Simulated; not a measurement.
Relaxation of a periodic cell of 17 atoms, Mg₈O₈F (host MgO, host structure Fm-3m, interstitial F), cell charge -1, to a largest force component of 0.03 eV/Å in at most 60 steps.

These are results of an electronic-structure code, DFT PBE, scalar-relativistic, plane waves, PAW, not measurements. Settings: PAW set soft_1, cutoff 420 eV, k mesh 3x3x3, gaussian smearing 0.05 eV, no spin polarisation.

```xyz
17
Lattice="0.0000 4.1749 4.1749 4.1749 0.0000 4.1749 4.1749 4.1749 0.0000" Properties=species:S:1:pos:R:3
Mg 0.000 0.000 0.000
O 2.087 2.087 2.087
Mg 2.087 2.087 0.000
O 4.175 4.175 2.087
Mg 2.087 0.000 2.087
O 4.175 2.087 4.175
Mg 4.175 2.087 2.087
O 6.262 4.175 4.175
Mg 0.000 2.087 2.087
O 2.087 4.175 4.175
Mg 2.087 4.175 2.087
O 4.175 6.262 4.175
Mg 2.087 2.087 4.175
O 4.175 4.175 6.262
Mg 4.175 4.175 4.175
O 6.262 6.262 6.262
F 3.148 3.087 1.048
```

Question: Where does it end, and by what steps?

Answer: It converged. Limits of this set-up: a small cell, in which the defect meets its images, charged cell in a uniform background, uncorrected. After 5 steps the energy has fallen by 4.246 eV; O12 moved furthest, 0.23 Å.

```tsv
step	energy less start (eV)	largest force component (eV/Å)	accepted
0	0.0000	5.934	yes
1	-3.7658	1.399	yes
2	-4.1771	0.602	yes
3	-4.2347	0.242	yes
4	-4.2452	0.080	yes
5	-4.2459	0.003	yes
```

```xyz
17
Lattice="0.0000 4.1749 4.1749 4.1749 0.0000 4.1749 4.1749 4.1749 0.0000" Properties=species:S:1:pos:R:3
Mg 0.014 0.010 -0.013
O 1.954 1.951 2.222
Mg 2.075 2.071 -0.013
O 4.309 4.306 2.221
Mg 2.069 0.017 2.107
O 4.180 2.081 4.171
Mg 4.189 2.071 2.101
O 6.130 4.306 4.042
Mg 0.020 2.066 2.107
O 2.084 4.177 4.171
Mg 2.075 4.185 2.101
O 4.310 6.126 4.041
Mg 2.069 2.065 4.156
O 4.180 4.177 6.267
Mg 4.196 4.192 4.156
O 6.259 6.256 6.267
F 3.132 3.128 1.044
```

Whether the end is a true minimum wasn't checked by a vibrational analysis.

Run time: 42 s on 2 threads of AMD EPYC 7B13 (Zen 3), on a shared host, peak memory 0.61 GiB.
